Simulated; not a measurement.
**Hf: stress in a strained cell**

Aim: deform Hf (equal xy, yz and zx engineering shear strains of +1 %) and compute stress, forces and field gradients with LAPW, PAW and all-electron datasets made for the crystal.

Program: an electronic-structure code. Level of theory: DFT LDA, scalar-relativistic. These are calculated values, not measurements.

## 1. The starting structure

Symmetry: Fm-3m, No. 225, cubic system. The conventional cell has a = 4.440 Å, b = 4.440 Å, c = 4.440 Å, α = 90.00°, β = 90.00°, γ = 90.00°. Hf (site symmetry m-3m) has 12 Hf at 3.14 Å as nearest neighbours.

As a file:

```cif
data_structure
_symmetry_space_group_name_H-M 'Fm-3m'
_symmetry_Int_Tables_number 225
_cell_length_a 4.4400
_cell_length_b 4.4400
_cell_length_c 4.4400
_cell_angle_alpha 90.000
_cell_angle_beta 90.000
_cell_angle_gamma 90.000
_cell_volume 87.53
loop_
_atom_site_label
_atom_site_type_symbol
_atom_site_symmetry_multiplicity
_atom_site_Wyckoff_symbol
_atom_site_fract_x
_atom_site_fract_y
_atom_site_fract_z
_atom_site_occupancy
Hf1 Hf 4 a 0.00000 0.00000 0.00000 1
```

The file gives the conventional cell by its symmetry; the runs use the cell typed in the input.

## 2. The deformed structure

Space group Fm-3m before, R-3m after.

## 3. LAPW, all electrons

input.yaml reads:

```yaml
crystal:
  lattice:
    - [0.0222, 2.2311, 2.2311]
    - [2.2311, 0.0222, 2.2311]
    - [2.2311, 2.2311, 0.0222]
  atoms:
    - { symbol: Hf, position: [0.0, 0.0, 0.0] }
kpoints:
  mp_grid: { grid: [13, 13, 13] }
  band_path:
    path:
      - [0.0, 0.0, 0.0]
      - [0.5, 0.5, 0.5]
      - [0.247543133, 0.5, 0.752456867]
      - [-0.247543133, 0.247543133, 0.5]
      - [0.0, 0.0, 0.5]
      - [0.0, 0.0, 0.0]
      - [-0.3737715665, 0.0, 0.3737715665]
      - [0.0, 0.3737715665, 0.6262284335]
      - [0.0, 0.5, 0.5]
    npoints: 5
scf:
  occupations: { method: fermi_dirac, width: 0.03 }
hamiltonian:
  xc: lda
  pseudopotentials: { kind: all_electron, lapw: { basis_error: 0.001 } }
output:
  forces: true
  stress: true
  eigenvalues: true
```

The run is started by

```
dft run input.yaml --threads 1 --pin off --max-ram 3072MiB --backend cpu --events-out ev --progress --plain --runs-dir out
```

The log of the run, cut to the lines that bear on the results:

```text
LAPW: plane waves up to 7.497 Å⁻¹, error target 1.0e-3 eV per atom; small_component_spin mean_spin; Hf in spheres of 1.562 Å, 36 of its electrons in bands, Dirac shells []
[...]
Pseudopotentials: kind: all_electron
Pseudopotential: Hf, LAPW, valence charge 36, Koelling and Harmon's equation, gaussian nucleus
Functional definition: SPW92
[...]
Crystal: 1 atoms, lattice volume = 21.880 Å³
Basis set: ecut = 214.15420726159815 eV, 169 PW (Γ), FFT grids on a1−a3, a2−a3, a3, exchange–correlation at level 2
Bands: 22, of which v1, the nominal top of the filled ones, is band 18 counted from 1 (17 counted from 0)
Symmetry: 12 space group operations
Space group: R-3m (ITA 166), of the structure as read, at distance tolerance 2.8e-5 Å
k-points: 231 of 2197
[...]
SCF iter   1: F=—  HF=-410005.940774 eV  |F-HF|=—  |Δ(HF+E_count)|=         —  Δρ=1.81e-2  dr2=5.03e-2  ethr=1.39e-4  ⟨swp⟩=2.9  Hψ=32460  notcnv=0
[...]
SCF iter   8: F=-410005.833262 eV  HF=-410005.833262 eV  |F-HF|=1.34e-8  |Δ(HF+E_count)|=   8.89e-8  Δρ=1.14e-5  dr2=2.77e-8  ethr=2.64e-9  ⟨swp⟩=2.0  Hψ=15280  notcnv=0
[...]
NSCF: frozen V_eff on 41 k-points
SCF converged after 8 iterations
Free energy (F): -410005.833262 eV
[...]
E sigma→0 (E₀):  -410005.830898 eV
Entropy (-TS):   -0.004728 eV (-4.728 meV/atom)
Fermi energy:    20.196235 eV
[...]
--- Forces (eV/Å), atoms counted from 1 ---
  atom   1  Hf     0.00000000    -0.00000000    -0.00000000
[...]
--- Stress (GPa, compression-positive) ---
       -5.475858      -0.600686      -0.600686
       -0.600686      -5.475858      -0.600686
       -0.600686      -0.600686      -5.475858
  P = ⅓ Tr σ = -5.4759 GPa (-54.759 kbar)
--- Band table (eV; the first three rows and the last of 231) ---
  k-point 0: bands = ["-180.5177", "-180.5177", "-180.5053", "-180.5053", "-180.5045", "-41.4574", "-9.7226", "-9.6974", "-9.6974", "8.5307", "8.5509", "8.5546", "8.5546", "8.6309", "8.6309", "8.6327", "12.9540", "21.3746", "21.6100", "21.6100", "24.3623", "24.3623"]
[...]
```

It took 17 s on 1 thread of Intel Xeon Platinum 8488C (Sapphire Rapids), shared host; peak memory 0.46 GiB.

This run gives: pressure -5.48 GPa; no gap.

## 4. PAW on the default files

input.yaml reads:

```yaml
crystal:
  lattice:
    - [0.0222, 2.2311, 2.2311]
    - [2.2311, 0.0222, 2.2311]
    - [2.2311, 2.2311, 0.0222]
  atoms:
    - { symbol: Hf, position: [0.0, 0.0, 0.0] }
kpoints:
  mp_grid: { grid: [13, 13, 13] }
scf:
  occupations: { method: fermi_dirac, width: 0.03 }
hamiltonian:
  xc: lda
  pseudopotentials: { kind: paw }
output:
  forces: true
  stress: true
  eigenvalues: true
  efg: { contact_densities: true }
```

The run is started by

```
dft run input.yaml --threads 1 --pin off --max-ram 3072MiB --backend cpu --events-out ev --progress --plain --runs-dir out
```

The log of the run, cut to the lines that bear on the results:

```text
Hf: output.efg is read without spin–orbit coupling, which moves field gradients at and beside such atoms by some per cent and up to a factor of two; PAW files take it under magnetization.noncollinear and magnetization.spin_orbit
[...]
Pseudopotentials: kind: paw
Pseudopotential: Hf, paw, valence charge 26, recommended cutoff 420 eV (normal)
[... 1 set-up line as earlier in the session ...]
[...]
Crystal: 1 atoms, lattice volume = 21.880 Å³
Basis set: ecut = 420 eV, 411 PW (Γ)
Bands: 17, of which v1, the nominal top of the filled ones, is band 13 counted from 1 (12 counted from 0)
[... 2 set-up lines as earlier in the session ...]
k-points: 231 of 2197
[...]
SCF iter   1: F=—  HF=-15476.772977 eV  |F-HF|=—  |Δ(HF+E_count)|=         —  Δρ=4.01e-3  dr2=1.35e-3  ethr=1.77e-3  ⟨swp⟩=5.5  Hψ=17152  notcnv=0
[...]
SCF converged after 6 iterations
Free energy (F): -15476.772829 eV
[...]
E sigma→0 (E₀):  -15476.770464 eV
Entropy (-TS):   -0.004730 eV (-4.730 meV/atom)
Fermi energy:    19.868238 eV
[...]
--- Forces (eV/Å), atoms counted from 1 ---
  atom   1  Hf     0.00000000    -0.00000000     0.00000000
[...]
--- Stress (GPa, compression-positive) ---
       -5.507863      -0.599846      -0.599846
       -0.599846      -5.507863      -0.599846
       -0.599846      -0.599846      -5.507863
  P = ⅓ Tr σ = -5.5079 GPa (-55.079 kbar)
--- PAW observables at the nuclei: V_zz in 10²¹ V/m², potentials from the cell's mean, atoms counted from 1 ---
  atom   1  Hf V_zz =    -1.788829   η = 0.0000   by run symmetry: allowed
            electrostatic potential = -14184.276513 V   contact ρ = 7500283.477028 e/Å³
--- Band table (eV; the first three rows and the last of 231) ---
  k-point 0: bands = ["-41.7879", "-10.0530", "-10.0279", "-10.0279", "8.1980", "8.2180", "8.2218", "8.2218", "8.2981", "8.2981", "8.2997", "12.6265", "21.0475", "21.2828", "21.2828", "24.0344", "24.0344"]
[...]
```

Run time: 4.4 s. Hardware: 1 thread of Intel Xeon Platinum 8488C (Sapphire Rapids), shared host; peak memory 0.46 GiB.

Read from it: pressure -5.51 GPa; no gap; Vzz Hf -1.79 (η = 0.00) (10²¹ V/m²).

## 5. Datasets made for this crystal

input.yaml: that of step 4 with these lines changed.

```diff
@@ -13,3 +13,3 @@
   xc: lda
-  pseudopotentials: { kind: paw }
+  pseudopotentials: { kind: all_electron, datasets: crystal }
 output:
```

The run is started by

```
dft run input.yaml --threads 1 --pin off --max-ram 3072MiB --backend cpu --events-out ev --progress --plain --runs-dir out
```

The log of the run, cut to the lines that bear on the results:

```text
[...]
band count auto-derived: 18 (N_el = 26.0; filled up to band 13; 17 by the electrons, moments and atoms)
Hf: output.efg is read without spin–orbit coupling, which moves field gradients at and beside such atoms by some per cent and up to a factor of two; PAW files take it under magnetization.noncollinear and magnetization.spin_orbit
[...]
[... 1 set-up line as earlier in the session ...]
Pseudopotential: Hf, paw, valence charge 26, recommended cutoff 400 eV (normal), Koelling and Harmon's equation, gaussian nucleus
[... 1 set-up line as earlier in the session ...]
[...]
Crystal: 1 atoms, lattice volume = 21.880 Å³
Basis set: ecut = 400 eV, 399 PW (Γ)
Bands: 18, of which v1, the nominal top of the filled ones, is band 13 counted from 1 (12 counted from 0)
[... 2 set-up lines as earlier in the session ...]
k-points: 231 of 2197
[...]
Fermi energy:    20.196169 eV
[...]
  The terms above E_closure are by the made datasets' own strengths, without shells solved beside the bands.
--- Forces (eV/Å), atoms counted from 1 ---
  atom   1  Hf    -0.00000000     0.00000000     0.00000000
[...]
--- Stress (GPa, compression-positive) ---
       -5.477403      -0.600531      -0.600531
       -0.600531      -5.477403      -0.600531
       -0.600531      -0.600531      -5.477403
  P = ⅓ Tr σ = -5.4774 GPa (-54.774 kbar)
--- PAW observables at the nuclei: V_zz in 10²¹ V/m², potentials from the cell's mean, atoms counted from 1 ---
  atom   1  Hf V_zz =    -1.747899   η = 0.0000   by run symmetry: allowed
            electrostatic potential = -14178.365517 V   contact ρ = 7496631.695021 e/Å³
--- Band table (eV; the first three rows and the last of 231) ---
  k-point 0: bands = ["-41.4574", "-9.7225", "-9.6974", "-9.6974", "8.5304", "8.5512", "8.5549", "8.5549", "8.6309", "8.6309", "8.6328", "12.9540", "21.3745", "21.6099", "21.6099", "24.3624"]
[...]
```

Wall time 16 s (1 thread of Intel Xeon Platinum 8488C (Sapphire Rapids), shared host); peak memory 0.62 GiB.

Read from it: pressure -5.48 GPa; no gap; Vzz Hf -1.75 (η = 0.00) (10²¹ V/m²).

## 6. Side by side

Stress (GPa, compression positive):

```csv
method,xx,yy,zz,yz,xz,xy
LAPW,-5.48,-5.48,-5.48,-0.60,-0.60,-0.60
PAW,-5.51,-5.51,-5.51,-0.60,-0.60,-0.60
crystal datasets,-5.48,-5.48,-5.48,-0.60,-0.60,-0.60
```

| method | pressure (GPa) | Vzz Hf (10²¹ V/m²) | SCF cycles, all passes |
| --- | --- | --- | --- |
| LAPW | -5.48 | – | 8 |
| PAW | -5.51 | -1.79 | 6 |
| crystal datasets | -5.48 | -1.75 | 9 |

## 7. Outcome

```
                                 quantity                                              value
                                 pressure  LAPW -5.48, PAW -5.51, crystal datasets -5.48 GPa
largest shear or deviatoric stress (LAPW)                                           0.60 GPa
```

What this shows: The largest part of the stress beyond the pressure is 0.60 GPa in size. No run of the undeformed cell stands beside it, so the pressure holds what the given cell had before the change. PAW: stress within 0.03 GPa of LAPW. Crystal datasets: stress within 0.01 GPa of LAPW. Spin-orbit coupling is left out, though the cell holds Hf; in elements this heavy it can shift bands and gaps by tenths of an eV.
